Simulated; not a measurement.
# Molecular dynamics of Cs₂RbAsF₆

Input:

```yaml
crystal:
  lattice:
    - [9.685852, 0.0, 0.0]
    - [0.0, 9.685852, 0.0]
    - [0.0, 0.0, 9.685852]
  atoms:
    - { symbol: Cs, position: [0.75, 0.75, 0.75] }
    - { symbol: Cs, position: [0.25, 0.25, 0.25] }
    - { symbol: Rb, position: [0.5, 0.5, 0.5] }
    - { symbol: As, position: [0.0, 0.0, 0.0] }
    - { symbol: F, position: [0.217066, 0.5, 0.5] }
    - { symbol: F, position: [0.5, 0.5, 0.217066] }
    - { symbol: F, position: [0.782934, 0.5, 0.5] }
    - { symbol: F, position: [0.5, 0.217066, 0.5] }
    - { symbol: F, position: [0.5, 0.782934, 0.5] }
    - { symbol: F, position: [0.5, 0.5, 0.782934] }
    - { symbol: Cs, position: [0.25, 0.25, 0.75] }
    - { symbol: Cs, position: [0.75, 0.75, 0.25] }
    - { symbol: Rb, position: [0.0, 0.0, 0.5] }
    - { symbol: As, position: [0.5, 0.5, 0.0] }
    - { symbol: F, position: [0.717066, 0.0, 0.5] }
    - { symbol: F, position: [0.0, 0.0, 0.217066] }
    - { symbol: F, position: [0.282934, 0.0, 0.5] }
    - { symbol: F, position: [0.0, 0.717066, 0.5] }
    - { symbol: F, position: [0.0, 0.282934, 0.5] }
    - { symbol: F, position: [0.0, 0.0, 0.782934] }
    - { symbol: Cs, position: [0.25, 0.75, 0.25] }
    - { symbol: Cs, position: [0.75, 0.25, 0.75] }
    - { symbol: Rb, position: [0.0, 0.5, 0.0] }
    - { symbol: As, position: [0.5, 0.0, 0.5] }
    - { symbol: F, position: [0.717066, 0.5, 0.0] }
    - { symbol: F, position: [0.0, 0.5, 0.717066] }
    - { symbol: F, position: [0.282934, 0.5, 0.0] }
    - { symbol: F, position: [0.0, 0.217066, 0.0] }
    - { symbol: F, position: [0.0, 0.782934, 0.0] }
    - { symbol: F, position: [0.0, 0.5, 0.282934] }
    - { symbol: Cs, position: [0.75, 0.25, 0.25] }
    - { symbol: Cs, position: [0.25, 0.75, 0.75] }
    - { symbol: Rb, position: [0.5, 0.0, 0.0] }
    - { symbol: As, position: [0.0, 0.5, 0.5] }
    - { symbol: F, position: [0.217066, 0.0, 0.0] }
    - { symbol: F, position: [0.5, 0.0, 0.717066] }
    - { symbol: F, position: [0.782934, 0.0, 0.0] }
    - { symbol: F, position: [0.5, 0.717066, 0.0] }
    - { symbol: F, position: [0.5, 0.282934, 0.0] }
    - { symbol: F, position: [0.5, 0.0, 0.282934] }
basis:
  ecutwfc: 420.0
kpoints:
  mp_grid: { grid: [1, 1, 1] }
hamiltonian:
  xc: pbe
  dispersion: d3bj
scf:
  occupations: { method: fermi_dirac, width: 0.05 }
  lower_state_search: "off"
md:
  timestep: 2
  n_steps: 260
  ensemble: nve
  temperature: 1000.0
  initial_velocities: maxwell_boltzmann
  seed: 902662
```

Run as:

```bash
$ dft run input.yaml --threads 2 --pin off --max-ram 5120MiB --backend cpu --events-out ev --progress --plain --runs-dir out
```

It starts from an unrelaxed structure (largest force component 0.15 eV/Å).

Output, in part (step lines):

```
md step     0: t =     0.00 fs  T =  1000.0 K  F+E_penalty+E_count = -97300.53362738 eV  E_kin = 5.041140 eV  conserved = -97295.49248742 eV  (8 SCF iters)
md step     1: t =     2.00 fs  T =   988.2 K  F+E_penalty+E_count = -97300.47347707 eV  E_kin = 4.981417 eV  conserved = -97295.49206053 eV  (9 SCF iters)
md step     2: t =     4.00 fs  T =   965.1 K  F+E_penalty+E_count = -97300.35680936 eV  E_kin = 4.865250 eV  conserved = -97295.49155891 eV  (9 SCF iters)
md step     3: t =     6.00 fs  T =   932.4 K  F+E_penalty+E_count = -97300.19150702 eV  E_kin = 4.700480 eV  conserved = -97295.49102743 eV  (9 SCF iters)
md step     4: t =     8.00 fs  T =   891.8 K  F+E_penalty+E_count = -97299.98639365 eV  E_kin = 4.495912 eV  conserved = -97295.49048210 eV  (9 SCF iters)
md step     5: t =    10.00 fs  T =   845.3 K  F+E_penalty+E_count = -97299.75094623 eV  E_kin = 4.261039 eV  conserved = -97295.48990718 eV  (5 SCF iters)
md step     6: t =    12.00 fs  T =   794.7 K  F+E_penalty+E_count = -97299.49542963 eV  E_kin = 4.006166 eV  conserved = -97295.48926328 eV  (4 SCF iters)
md step     7: t =    14.00 fs  T =   742.5 K  F+E_penalty+E_count = -97299.23136841 eV  E_kin = 3.742860 eV  conserved = -97295.48850862 eV  (4 SCF iters)
[... lines left out ...]
```

The steps, from the saved trajectory:

| time (fs) | T (K) | potential energy less start (eV) | conserved less start (meV/atom) |
| --- | --- | --- | --- |
| 0 | 1000 | 0.000 | 0.00 |
| 16 | 691 | 1.562 | 0.12 |
| 32 | 542 | 2.311 | 0.10 |
| 48 | 564 | 2.203 | 0.09 |
| 64 | 578 | 2.131 | 0.09 |
| 80 | 559 | 2.228 | 0.08 |
| 96 | 422 | 2.920 | 0.11 |
| 112 | 382 | 3.118 | 0.10 |
| 128 | 451 | 2.773 | 0.11 |
| 144 | 578 | 2.131 | 0.04 |
| 160 | 456 | 2.748 | 0.11 |
| 176 | 399 | 3.035 | 0.11 |
| 192 | 426 | 2.897 | 0.08 |
| 208 | 466 | 2.699 | 0.12 |
| 224 | 614 | 1.947 | 0.05 |
| 240 | 511 | 2.470 | 0.10 |
| 256 | 453 | 2.761 | 0.12 |
| 272 | 503 | 2.510 | 0.07 |
| 288 | 498 | 2.535 | 0.08 |
| 304 | 518 | 2.434 | 0.11 |
| 320 | 578 | 2.129 | 0.09 |
| 336 | 597 | 2.036 | 0.09 |
| 352 | 556 | 2.244 | 0.09 |
| 368 | 494 | 2.555 | 0.12 |
| 384 | 540 | 2.321 | 0.10 |
| 400 | 609 | 1.977 | 0.10 |
| 416 | 653 | 1.753 | 0.07 |
| 432 | 537 | 2.341 | 0.11 |
| 448 | 462 | 2.717 | 0.12 |
| 464 | 539 | 2.327 | 0.10 |
| 480 | 576 | 2.140 | 0.07 |
| 496 | 638 | 1.829 | 0.04 |
| 512 | 640 | 1.816 | 0.09 |

All steps were run. The conserved energy stayed within 0.18 meV per atom of its start (net change 0.077 meV per atom), so the integration is sound. Over the second half the temperature averaged 0.56 of the 1000 K drawn at the start: a run that starts near a minimum puts about half its kinetic energy into the potential. A run of 0.52 ps of so small a system gives no equilibrium averages. Limits of this set-up: coarse k mesh.

Mean squared displacements from the first frame to the last, about the centre of mass: Cs 0.11 Å², Rb 0.03 Å², As 0.04 Å², F 0.18 Å².

Last frame:

```xyz
40
Lattice="9.6859 0.0000 0.0000 0.0000 9.6859 0.0000 0.0000 0.0000 9.6859" Properties=species:S:1:pos:R:3
Cs 6.891 7.013 7.192
Cs 2.699 2.210 2.496
Rb 4.822 4.826 4.920
As 0.020 0.202 0.129
F 2.158 4.955 4.114
F 4.931 4.361 2.276
F 7.814 4.924 5.198
F 4.918 1.964 5.155
F 4.851 7.451 5.139
F 4.891 4.697 7.459
Cs 2.051 2.653 7.104
Cs 7.192 7.531 2.454
Rb 0.261 0.059 4.911
As 4.815 4.630 -0.018
F 7.326 -0.051 5.361
F -0.167 0.141 2.141
F 2.898 -0.266 5.090
F -0.235 7.257 4.498
F 0.115 2.814 5.212
F 0.021 0.413 7.585
Cs 2.543 7.230 2.312
Cs 7.506 2.334 7.086
Rb -0.062 4.803 -0.116
As 5.013 -0.125 4.942
F 6.886 4.468 -0.181
F 0.450 5.157 6.914
F 2.594 4.970 -0.193
F 0.096 2.161 0.185
F -0.112 7.748 0.394
F -0.591 4.606 2.882
Cs 7.158 2.553 2.297
Cs 2.368 7.210 7.500
Rb 4.919 -0.083 0.074
As -0.025 4.929 4.747
F 2.184 0.120 0.220
F 5.222 -0.060 6.764
F 7.596 0.493 0.086
F 4.948 6.849 -0.181
F 4.667 2.768 -0.100
F 4.683 0.159 2.677
```

Run time: 15 min on 2 threads of Intel(R) Xeon(R) Platinum 8488C (Sapphire Rapids), on a shared host, peak memory 1.1 GiB.
